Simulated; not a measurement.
# NiI2 (R-3m): other levels of theory at one geometry

Task: rerun one cell of NiI2 (R-3m) with changes to spin–orbit coupling, and weigh what each level gives against its time.

The COD entry's cell or inner coordinates are ideal or old and differ from later refinements, so a difference from it is no clean test against experiment.

Method: DFT at several levels, plane waves, PAW.

The runs add the D3(BJ) dispersion term to the functional named.

### 1 The system as given

It takes space group R-3m (No. 166, trigonal). The conventional cell has a = 3.948 Å, b = 3.948 Å, c = 19.725 Å, α = 90.00°, β = 90.00°, γ = 120.00°. Ni (site symmetry -3m) has 6 I at 2.76 Å as nearest neighbours. I (site symmetry 3m) is surrounded by 3 Ni at 2.76 Å.

As a file:

```
Ni I
1.0
     1.97401   -1.13970   13.15013
     0.00000    2.27939   13.15013
    -1.97401   -1.13970   13.15013
Ni I
2 4
Direct
  0.00000 0.00000 0.00000
  0.50000 0.50000 0.50000
  0.12703 0.12703 0.12703
  0.37297 0.37297 0.37297
  0.62703 0.62703 0.62703
  0.87297 0.87297 0.87297
```

This cell comes from an earlier session at PBE+U (U_eff = 6.2 eV on Ni 3d): 29.585 Å³/atom at -0.01 GPa, on a 8×8×8 mesh, gap on the mesh 1.44 eV, moments in the atoms' spheres Ni 1.53, -1.53; I -0.14, 0.14 μB. The large moments point both ways and cancel.

Levels to run: PBE+U+SOC with U = 6.2 eV on Ni 3d, moments along [001]. Hardware: 4 threads of AMD EPYC 7B13 (Zen 3), shared host.

### 2 Seeding on a coarse mesh: PBE+U+SOC with U = 6.2 eV on Ni 3d, moments along [001]

File input.yaml:

```yaml
crystal:
  lattice:
    - [1.974013119, -1.1396970058, 13.1501281207]
    - [0.0, 2.2793940111, 13.1501281207]
    - [-1.974013119, -1.1396970058, 13.1501281207]
  atoms:
    - { symbol: Ni, position: [0.0, 0.0, 0.0], spin: 2.0, spin_axis: [0.0, 0.0, 1.0] }
    - { symbol: I, position: [0.1270281653, 0.1270281653, 0.1270281653] }
    - { symbol: I, position: [0.3729718809, 0.3729718809, 0.3729718809] }
    - { symbol: Ni, position: [0.5, 0.5, 0.5], spin: 2.0, spin_axis: [0.0, 0.0, -1.0] }
    - { symbol: I, position: [0.6270281191, 0.6270281191, 0.6270281191] }
    - { symbol: I, position: [0.8729718347, 0.8729718347, 0.8729718347] }
basis:
  ecutwfc: 420
  ecutrho_ratio: 4
kpoints:
  mp_grid: { grid: [4, 4, 4] }
hamiltonian:
  xc: pbe
  hubbard: { sites: [{ species: Ni, l: d, u_eff: 6.2 }] }
  dispersion: d3bj
scf:
  occupations: { method: gaussian, width: 0.05 }
output:
  forces: true
  stress: true
  eigenvalues: true
  populations: true
  hubbard: { sites: [{ species: Ni, l: d }] }
magnetization:
  noncollinear: true
  spin_orbit: true
```

Launch:

```sh
dft run input.yaml --threads 4 --pin off --max-ram 10240MiB --backend cpu --events-out ev --progress --plain --runs-dir out
```

Output:

```text
Warning: the atoms were moved onto the symmetric positions of the space group found under crystal.symmetry.tolerance 1.0e-5 (fractional; no operation is sought that the atoms, as they stand in a round, miss by more than twice it, and no atom is moved by as much as it), and the run uses the moved positions. Before a round's move an operation carried an atom to 1.82e-6 Å from where it should land, the largest such distance. Atom 1 (counting from 0) moved farthest, by 9.11e-7 Å; the longest move in fractions of the cell, of whichever atom, is 4.0e-3 of the tolerance, in 1 round. To run the atoms as typed, lower crystal.symmetry.tolerance until the operations that they miss are no longer found, or set crystal.symmetry.detect: false (a key that needs symmetry detection or time reversal refuses this as the deck is read). The positions used, in the order of the run's atom list: position: [0.0, 0.0, 0.0]; position: [0.1270281422, 0.1270281422, 0.1270281422]; position: [0.3729718578, 0.3729718578, 0.3729718578]; position: [0.5, 0.5, 0.5]; position: [0.6270281422, 0.6270281422, 0.6270281422]; position: [0.8729718578, 0.8729718578, 0.8729718578]; The lattice was moved too: crystal.lattice keeps the space group found at crystal.symmetry.tolerance 1.0e-5 only nearly: the operation that it misses by the most changes a squared length by the fraction 2.33e-11. The run uses the lattice that is a stretch of the typed one, with no rotation, onto the one that keeps every operation to a double's rounding (on a very oblique basis the stretch itself rounds by more); the deck's lattice vector that moved farthest moved by 8.97e-11 Å. To run the lattice as typed, set crystal.symmetry.detect: false, as for the atoms. crystal.lattice made exact, in Å and degrees: [[1.9740131189955235, -1.1396970057192517, 13.150128120692777], [0.0, 2.279394011188502, 13.150128120714445], [-1.9740131189955235, -1.1396970057192517, 13.150128120692777]]. Pasted over the deck's crystal.lattice, beside positions in fractional coordinates, it runs the same cell (given as lengths and angles, that cell in the form's own orientation, a rigid turn of the misfit's size from the one run here, for which a checkpoint.post_process_only pass over this run's state can be refused: where this run relaxes nothing, give such a pass this deck's own crystal.lattice, as typed; behind a relaxation, as crystal.lattice, the state's own cell, identity.cell in its checkpoint.json), and a matrix so pasted ends this notice, except on a very skew basis of the lattice, where the rounding of the pasted numbers themselves can read as a misfit: the cell is then moved again, and that move is told again. The lattice as run is in this notice's lattice.as_run_ang field (Run.prep()["deck_notices"] in Python, the deck_notice line of an events file, deck_notices of dft run --dry-run=json, or deck_notices in record.json in the deck's checkpoint.write directory).
Warning: output.stress: scf.convergence.dr2_threshold = 1e-7 eV (the SCF's general default) is looser than the 6e-10 eV advised for a printed stress (1e-10 eV for each atom of the cell: 6). What an SCF threshold leaves in a stress goes as its square root, and in the free energy as the threshold itself, and one threshold admits the most on a small cell: of the crystals measured, under no hybrid functional and no lock of the moments, on runs that ended without the residual-converged pass, on stresses that held no estimate of that error, the worst erred by over 100 MPa in a component at 1e-7 eV an atom and by under 5 at 1e-10. Set scf.convergence.dr2_threshold to 6e-10 eV or tighter. The threshold is an SCF's pass mark: one that does not reach it within its budget of iterations ends unconverged, or closes short of it on a stop that the run arms, and scf.convergence.dr2_threshold's page says what that costs each kind of run
Warning: RAYON_NUM_THREADS=4 ignored (pool sized by the plan → 4); use --threads N
basis.fft_grid_basis auto: the FFT boxes are laid along the combinations [[1, 0, -1], [0, 1, -1], [0, 0, 1]] of the cell's own vectors, 3.948, 3.948 and 13.346 Å long. The dense box has 27×27×90 points. Along the cell's own vectors, as sized, it would have 90×90×90, 11.11 times as many. Of the 12 symmetry operations that the crystal satisfies within crystal.symmetry.tolerance (time reversal apart; of a slab, those that keep its plane) the dense box along the cell's own vectors carries 12, and the one as laid loses 10 of those. basis.fft_grid_basis: typed keeps the cell's own vectors: state it where this run's energies or levels are differenced outside the engine with another run's, or held beside a run that keeps those vectors.
Ni: projections on atomic orbitals take those of the free atom [Ne] 3s2 3p6 3d8 4s2, of charge +0.00 (hamiltonian.pseudopotentials.projection_atoms); the dataset's partial waves leave at most 2.0e-9 of an orbital's norm unspanned inside its sphere
I: projections on atomic orbitals take those of the free atom [Kr] 4d10 5s2 5p5, of charge +0.00 (hamiltonian.pseudopotentials.projection_atoms); the dataset's partial waves leave at most 1.7e-7 of an orbital's norm unspanned inside its sphere
Engine: dft, x86_64-unknown-linux-gnu
Pseudopotentials: kind: paw_fr
Pseudopotential: Ni, paw_fr, valence charge 18, recommended cutoff 420 eV (normal), Ni.paw#standard-fr
Pseudopotential: I, paw_fr, valence charge 17, recommended cutoff 420 eV (normal), I.paw#standard-fr
Functional definition: PBE
  parameter kappa = 0.804
  parameter beta = 0.06672455060314922
  exchange = pbe_x(kappa = kappa, mu = beta*pi^2/3)
  correlation = pbe_c(beta = beta)
Crystal: 6 atoms, lattice volume = 177.509 Å³
Basis set: ecut = 420 eV, 3505 PW (Γ), FFT grids on a1−a3, a2−a3, a3, exchange–correlation on 54×54×180 points (8 copies of the dense FFT grid, shifted against one another)
Bands: 126, of which v1, the nominal top of the filled ones, is band 104 counted from 1 (103 counted from 0)
Symmetry: 12 space group operations + 12 with time reversal
Magnetic group: BNS 167.108 (UNI 1338), of the structure as read, at distance tolerance 5.6e-5 Å
k-points: 13 of 64
Projection manifold: j_resolved (fully-relativistic pseudo-atomic orbitals)
Non-local potential: Ni, projectors of the file, l = 0: 3, l = 1: 4, l = 2: 6, l = 3: 2
Non-local potential: I, projectors of the file, l = 0: 2, l = 1: 4, l = 2: 4, l = 3: 4
PAW form: soft (Blöchl's): semilocal exchange-correlation on the pseudo side does not see the compensation charge
PAW one-centre angular grid: Ni, 590 points (default); XC on 64 Gauss nodes
PAW one-centre angular grid: I, 590 points (default); XC on 96 Gauss nodes
Initial density: superposition of atomic densities (chi_scale 0.1, normalization cell, long waves kept (reshape's long-wave potential 0.10 eV rms))
Starting moments: Σ|m| = 4 μB on 2 of 6 sites
Initial wavefunctions: pseudopotential atomic-orbital guess
Functional: x = pbe(κ = 0.804, μ = 0.2195149727645171), c = pbe(β = 0.06672455060314922)
SCF iter   1: F=—  HF=-41755.130347 eV  |F-HF|=—  |Δ(HF+E_count)|=         —  Δρ=2.21e-1  dr2=9.46e1  dr2_m=1.33e1  ethr=3.10e-3  |M|=1.39e-16 ∫|m|=7.82e-1 μB  |m|>n=0.0e0 m-floor=0.0e0 τ_xc=3.0e-12 mc-row=0.0e0  β_m=0.30  ⟨swp⟩=9.5  Hψ=8500  notcnv=0  defer=83
preconditioner: auto → Kerker (q_TF=auto, 2.496 Å⁻¹)  [metal: Δε(μ)=0.042 eV  Ē_g=11.107 eV  σ=0.050 eV  W_gap=0.39  n_scr=52 (ndim 8)  ℏωp=19.3 eV  f_vac=0.082  D(μ)=5.90/eV (n_scr^D=52)]
spin=Noncollinear: Kerker preconditioning applied to the charge; magnetization (m_x, m_y, m_z) channels mix plain (no charge-response kernel on spin).
SCF iter   2: F=—  HF=-41743.706781 eV  |F-HF|=—  |Δ(HF+E_count)|=    1.14e1  Δρ=8.28e-2  dr2=1.52e1  dr2_m=2.79e0  ethr=3.10e-3  |M|=5.21e-16 ∫|m|=1.97e0 μB  |m|>n=0.0e0 m-floor=0.0e0 τ_xc=6.6e-4 mc-row=0.0e0  β_m=0.30  ⟨swp⟩=4.0  Hψ=3975  notcnv=0  defer=210
SCF iter   3: F=—  HF=-41741.984471 eV  |F-HF|=—  |Δ(HF+E_count)|=    1.72e0  Δρ=3.60e-2  dr2=3.78e0  dr2_m=3.49e-1  ethr=3.10e-3  |M|=6.25e-16 ∫|m|=2.95e0 μB  |m|>n=0.0e0 m-floor=0.0e0 τ_xc=1.6e-3 mc-row=0.0e0  β_m=0.30  ⟨swp⟩=2.5  Hψ=1982  notcnv=0  defer=218
SCF iter   4: F=—  HF=-41741.663963 eV  |F-HF|=—  |Δ(HF+E_count)|=   3.21e-1  Δρ=2.42e-2  dr2=1.87e0  dr2_m=1.40e-1  ethr=3.10e-3  |M|=9.52e-16 ∫|m|=3.10e0 μB  |m|>n=0.0e0 m-floor=0.0e0 τ_xc=2.6e-3 mc-row=0.0e0  β_m=1.00  ⟨swp⟩=2.8  Hψ=3223  notcnv=0  defer=218
SCF iter   5: F=—  HF=-41743.357491 eV  |F-HF|=—  |Δ(HF+E_count)|=    1.69e0  Δρ=8.48e-2  dr2=1.25e1  dr2_m=2.16e0  ethr=1.80e-3  |M|=1.18e-15 ∫|m|=4.04e0 μB  |m|>n=0.0e0 m-floor=0.0e0 τ_xc=5.3e-3 mc-row=0.0e0  β_m=1.00  ⟨swp⟩=3.4  Hψ=2255  notcnv=0  defer=212
SCF iter   6: F=—  HF=-41742.355040 eV  |F-HF|=—  |Δ(HF+E_count)|=    1.00e0  Δρ=4.92e-2  dr2=2.34e0  dr2_m=9.87e-1  ethr=1.80e-3  |M|=1.24e-15 ∫|m|=3.52e0 μB  |m|>n=0.0e0 m-floor=0.0e0 τ_xc=2.4e-2 mc-row=0.0e0  β_m=0.30  ⟨swp⟩=3.7  Hψ=3346  notcnv=0  defer=214
SCF iter   7: F=—  HF=-41742.507737 eV  |F-HF|=—  |Δ(HF+E_count)|=   1.53e-1  Δρ=9.82e-3  dr2=6.07e-2  dr2_m=4.13e-2  ethr=1.80e-3  |M|=8.72e-16 ∫|m|=3.87e0 μB  |m|>n=0.0e0 m-floor=0.0e0 τ_xc=1.5e-2 mc-row=0.0e0  β_m=0.30  ⟨swp⟩=3.0  Hψ=2002  notcnv=0  defer=206
SCF iter   8: F=—  HF=-41742.920299 eV  |F-HF|=—  |Δ(HF+E_count)|=   4.13e-1  Δρ=7.46e-3  dr2=1.66e-1  dr2_m=1.01e-2  ethr=5.84e-5  |M|=1.42e-15 ∫|m|=3.95e0 μB  |m|>n=0.0e0 m-floor=0.0e0 τ_xc=1.1e-2 mc-row=0.0e0  β_m=1.00  ⟨swp⟩=2.4  Hψ=2873  notcnv=0  defer=206
SCF iter   9: F=—  HF=-41743.135042 eV  |F-HF|=—  |Δ(HF+E_count)|=   2.15e-1  Δρ=4.98e-3  dr2=4.11e-2  dr2_m=2.47e-3  ethr=5.84e-5  |M|=1.23e-15 ∫|m|=3.95e0 μB  |m|>n=0.0e0 m-floor=0.0e0 τ_xc=1.5e-2 mc-row=0.0e0  β_m=1.00  ⟨swp⟩=2.0  Hψ=2975  notcnv=0  defer=206
SCF iter  10: F=—  HF=-41743.267328 eV  |F-HF|=—  |Δ(HF+E_count)|=   1.32e-1  Δρ=7.52e-3  dr2=1.08e-1  dr2_m=9.16e-3  ethr=3.95e-5  |M|=1.38e-15 ∫|m|=3.98e0 μB  |m|>n=0.0e0 m-floor=0.0e0 τ_xc=8.9e-3 mc-row=0.0e0  β_m=1.00  ⟨swp⟩=2.3  Hψ=2367  notcnv=0  defer=202
[... 6 lines left out ...]
spin-set hold released at iteration 15 (site moments' squared step at or under half its running peak, from the soft ceiling on): the magnetisation degrees of freedom join the quasi-Newton model from the next iteration; the mixer history was flushed
[... 3 lines left out ...]
SCF iter  19: F=—  HF=-41743.508876 eV  |F-HF|=—  |Δ(HF+E_count)|=   7.67e-3  Δρ=7.57e-4  dr2=5.14e-4  dr2_m=2.55e-4  ethr=9.43e-6  |M|=7.40e-16 ∫|m|=4.00e0 μB  |m|>n=0.0e0 m-floor=0.0e0 τ_xc=1.0e-2 mc-row=0.0e0  β_m=0.83  ⟨swp⟩=2.0  Hψ=3249  notcnv=0  defer=222
SCF iter  20: F=—  HF=-41743.509290 eV  |F-HF|=—  |Δ(HF+E_count)|=   4.14e-4  Δρ=1.27e-4  dr2=9.30e-5  dr2_m=1.65e-5  ethr=4.94e-7  |M|=2.10e-15 ∫|m|=4.00e0 μB  |m|>n=0.0e0 m-floor=0.0e0 τ_xc=1.0e-2 mc-row=0.0e0  β_m=0.92  ⟨swp⟩=2.0  Hψ=2768  notcnv=0  defer=222
SCF iter  21: F=—  HF=-41743.509504 eV  |F-HF|=—  |Δ(HF+E_count)|=   2.14e-4  Δρ=9.27e-5  dr2=2.26e-5  dr2_m=7.22e-6  ethr=8.94e-8  |M|=1.61e-15 ∫|m|=4.01e0 μB  |m|>n=0.0e0 m-floor=0.0e0 τ_xc=1.0e-2 mc-row=0.0e0  β_m=0.96  ⟨swp⟩=3.0  Hψ=2768  notcnv=0  defer=222
SCF iter  22: F=—  HF=-41743.509621 eV  |F-HF|=—  |Δ(HF+E_count)|=   1.17e-4  Δρ=9.46e-5  dr2=1.56e-5  dr2_m=5.61e-6  ethr=2.17e-8  |M|=2.16e-15 ∫|m|=4.01e0 μB  |m|>n=0.0e0 m-floor=0.0e0 τ_xc=1.1e-2 mc-row=0.0e0  β_m=0.98  ⟨swp⟩=2.0  Hψ=2768  notcnv=0  defer=222
SCF iter  23: F=—  HF=-41743.509646 eV  |F-HF|=—  |Δ(HF+E_count)|=   2.52e-5  Δρ=2.28e-5  dr2=2.94e-6  dr2_m=4.93e-7  ethr=1.50e-8  |M|=1.22e-15 ∫|m|=4.00e0 μB  |m|>n=0.0e0 m-floor=0.0e0 τ_xc=1.1e-2 mc-row=0.0e0  β_m=0.99  ⟨swp⟩=2.0  Hψ=2040  notcnv=0  defer=222
SCF iter  24: F=—  HF=-41743.509650 eV  |F-HF|=—  |Δ(HF+E_count)|=   3.95e-6  Δρ=4.55e-5  dr2=4.70e-6  dr2_m=5.89e-7  ethr=2.83e-9  |M|=6.54e-16 ∫|m|=4.00e0 μB  |m|>n=0.0e0 m-floor=0.0e0 τ_xc=1.1e-2 mc-row=0.0e0  β_m=0.99  ⟨swp⟩=2.0  Hψ=2040  notcnv=0  defer=222
SCF iter  25: F=—  HF=-41743.509651 eV  |F-HF|=—  |Δ(HF+E_count)|=   7.85e-7  Δρ=1.03e-5  dr2=1.35e-7  dr2_m=5.52e-8  ethr=2.83e-9  |M|=1.65e-15 ∫|m|=4.00e0 μB  |m|>n=0.0e0 m-floor=0.0e0 τ_xc=1.1e-2 mc-row=0.0e0  β_m=1.00  ⟨swp⟩=2.0  Hψ=1936  notcnv=0  defer=222
SCF iter  26: F=—  HF=-41743.509651 eV  |F-HF|=—  |Δ(HF+E_count)|=   2.12e-7  Δρ=1.23e-5  dr2=1.89e-7  dr2_m=1.47e-8  ethr=9.62e-11  |M|=1.62e-15 ∫|m|=4.00e0 μB  |m|>n=0.0e0 m-floor=0.0e0 τ_xc=1.1e-2 mc-row=0.0e0  β_m=1.00  ⟨swp⟩=15.3  Hψ=10451  notcnv=0
SCF iter  27: F=—  HF=-41743.509651 eV  |F-HF|=—  |Δ(HF+E_count)|=   9.81e-8  Δρ=1.17e-5  dr2=1.88e-7  dr2_m=1.56e-8  ethr=1.30e-10  |M|=4.52e-16 ∫|m|=4.00e0 μB  |m|>n=0.0e0 m-floor=0.0e0 τ_xc=1.1e-2 mc-row=0.0e0  β_m=1.00  ⟨swp⟩=2.0  Hψ=2768  notcnv=0
SCF iter  28: F=-41743.509651 eV  HF=-41743.509651 eV  |F-HF|=3.21e-8  |Δ(HF+E_count)|=   4.23e-8  Δρ=5.76e-6  dr2=4.09e-8  dr2_m=4.94e-9  ethr=9.62e-11  |M|=1.67e-15 ∫|m|=4.00e0 μB  |m|>n=0.0e0 m-floor=0.0e0 τ_xc=1.1e-2 mc-row=0.0e0  ⟨swp⟩=3.2  Hψ=5182  notcnv=0
SCF 1 converged in 28 iterations: F = -41743.509651 eV  dr2 = 4.09e-8
SCF converged after 28 iterations
Magnetization: |M| = 0.0000 μB,  M = (-0.0000, -0.0000, +0.0000) μB
Absolute magnetization: 4.0046 μB (∫|m|, with the PAW one-centre terms)
  site 0: m = (-0.0000, -0.0000, +1.5103) μB, |m| = 1.5103 μB  (R = 1.14 Å)
  site 1: m = (+0.0000, +0.0000, -0.1403) μB, |m| = 0.1403 μB  (R = 1.14 Å)
  site 2: m = (-0.0000, -0.0000, +0.1403) μB, |m| = 0.1403 μB  (R = 1.14 Å)
  site 3: m = (+0.0000, +0.0000, -1.5103) μB, |m| = 1.5103 μB  (R = 1.14 Å)
  site 4: m = (+0.0000, -0.0000, +0.1403) μB, |m| = 0.1403 μB  (R = 1.14 Å)
  site 5: m = (+0.0000, +0.0000, -0.1403) μB, |m| = 0.1403 μB  (R = 1.14 Å)
Free energy (F): -41743.509651 eV
Harris-Foulkes:  -41743.509651 eV  (|F-HF|=3.21e-8)
Internal energy: -41743.509651 eV  (E = F + TS)
E sigma→0 (E₀):  -41743.509651 eV
Fermi energy:    8.460674 eV
--- Per-component energies (eV) ---
  E_band       = -2401.298818
  E_kinetic    = 1309.797048
  E_local      = -18708.118500  (includes V_loc(G=0)·N_el)
  E_nonlocal   = 924.227975
  E_hartree    = 8787.710246
  E_xc         = -676.817650
  E_vxc        = -725.987664  (∫ρ·V_xc dr)
  E_hubbard    = 2.562107  (on-site DFT+U / exact-exchange correction)
  E_vhub       = -47.482661  (the Hubbard potential's part of the band-sum identity)
  E_paw        = -22546.065330  (= ΣΔE_a)
  E_vpaw       = -2729.183051  (= ΣTr[D̂ρ^β])
  E_aug_tail   = 0.000957  (compensation charges beyond the density's cutoff)
  E_ewald      = -10834.734454
  E_disp       = -2.072049  (pairwise vdW)
  E_smearing   = -0.000000  (= −TS)
  E_closure    = 0.000000  (closes the sum)
  Σ components = -41743.509651   (vs F -41743.509651, Δ=0.00e0)
--- Hubbard shell moments (per corrected site; Tr N, ν in electrons; μ in μ_B) ---
  shell 0: Tr N=8.4850  μ_S=(-0.0000, -0.0000, +1.4835)  μ_L=(-0.0000, -0.0000, +0.1145)  μ=(-0.0000, -0.0000, +1.5980)  ν=0.0528 along (-0.000, -0.000, +1.000)
  shell 1: Tr N=8.4850  μ_S=(+0.0000, +0.0000, -1.4835)  μ_L=(+0.0000, +0.0000, -0.1145)  μ=(+0.0000, +0.0000, -1.5980)  ν=0.0528 along (+0.000, +0.000, -1.000)
--- Forces (eV/Å), atoms counted from 1 ---
  atom   1  Ni     0.00000000     0.00000000     0.00000000
  atom   2  I     -0.00000000     0.00000000    -0.00201326
  atom   3  I     -0.00000000    -0.00000000     0.00201326
  atom   4  Ni     0.00000000    -0.00000000     0.00000000
  atom   5  I      0.00000000     0.00000000    -0.00201326
  atom   6  I     -0.00000000    -0.00000000     0.00201326
  max |Σ_I F_I| component: 1.32e-18 eV/Å
--- Stress (GPa, compression-positive) ---
        0.385339       0.000000       0.000000
       -0.000000       0.385339       0.000000
        0.000000       0.000000      -0.065792
  P = ⅓ Tr σ = 0.2350 GPa (2.350 kbar)
--- Band table (eV; the first three rows and the last of 13) ---
  k-point 0: bands = ["-97.0535", "-97.0535", "-95.1701", "-95.1701", "-58.5438", "-58.5438", "-58.0774", "-58.0774", "-56.7085", "-56.7085", "-55.7284", "-55.7284", "-55.2484", "-55.2484", "-54.8809", "-54.8809", "-37.6981", "-37.6981", "-37.6977", "-37.6977", "-37.6785", "-37.6785", "-37.6782", "-37.6782", "-37.6774", "-37.6774", "-37.6764", "-37.6764", "-37.6718", "-37.6718", "-37.6711", "-37.6711", "-35.9960", "-35.9960", "-35.9957", "-35.9957", "-35.9764", "-35.9764", "-35.9752", "-35.9752", "-35.9652", "-35.9652", "-35.9651", "-35.9651", "-35.9632", "-35.9632", "-35.9625", "-35.9625", "-35.9594", "-35.9594", "-35.9586", "-35.9586", "-35.9584", "-35.9584", "-35.9577", "-35.9577", "-5.4660", "-5.4660", "-5.2296", "-5.2296", "-4.6899", "-4.6899", "-4.3721", "-4.3721", "0.8222", "0.8222", "0.8382", "0.8382", "1.6673", "1.6673", "1.9549", "1.9549", "2.0109", "2.0109", "2.3552", "2.3552", "2.7683", "2.7683", "2.8702", "2.8702", "3.5893", "3.5893", "4.5122", "4.5122", "5.4090", "5.4090", "6.0058", "6.0058", "6.5432", "6.5432", "6.5947", "6.5947", "6.9847", "6.9847", "7.1615", "7.1615", "7.5846", "7.5846", "7.7958", "7.7958", "7.8028", "7.8028", "7.8960", "7.8960", "9.2747", "9.2747", "9.7347", "9.7347", "11.4904", "11.4904", "12.3490", "12.3490", "12.6261", "12.6261", "12.6871", "12.6871", "14.0949", "14.0949", "14.1586", "14.1586", "14.3355", "14.3355", "14.4181", "14.4181", "16.0769", "16.0769"]
[... 3 lines left out ...]
Occupation matrices written to <dir>
--- Löwdin populations: 6 sites ---
  site symbol       q [e]
     0     Ni     17.1694
     1      I     17.3061
     2      I     17.3061
     3     Ni     17.1694
     4      I     17.3061
     5      I     17.3061
  spilling = 0.004201 (of n_electrons = 104.000000)
--- Occupation matrices: 2 shells (run DFT+U table (all-electron-ortho-atomic); ε = 7.88e-3) ---
  Ni0 d_3D: site group D3d (-3m)
  Ni0 d_3D spinor Tr n = 8.4850  λ = 0.236 0.281 0.994 0.994 0.994 0.997 0.997 0.997 0.998 0.998  [xz 0.35 (Eg 1.00) E3/2g(1.00) | xz 0.32 (Eg 1.00) E1/2g(1.00) | 8× z2 0.25 (T2g 0.75) E1/2g(0.62)]
  Ni3 d_3D: site group D3d (-3m)
  Ni3 d_3D spinor Tr n = 8.4850  λ = 0.236 0.281 0.994 0.994 0.994 0.997 0.997 0.997 0.998 0.998  [xz 0.35 (Eg 1.00) E3/2g(1.00) | xz 0.32 (Eg 1.00) E1/2g(1.00) | 8× z2 0.25 (T2g 0.75) E1/2g(0.63)]
  Tr n, λ and their labels are of the run-group-symmetrised matrices; stabiliser: 24 of 48 elements of G0×{1,Θ} (closed), max defect 5.1e-15 at τ = 1.7e-3
```

Wall time 63 s (4 threads of AMD EPYC 7B13 (Zen 3), shared host); peak memory 2.2 GiB.

Result: volume 29.585 Å³/atom, pressure 0.23 GPa, gap on the mesh 1.07 eV, moments in the atoms' spheres Ni 1.51, -1.51; I -0.14, 0.14 μB.

[end of part 1 of 2]
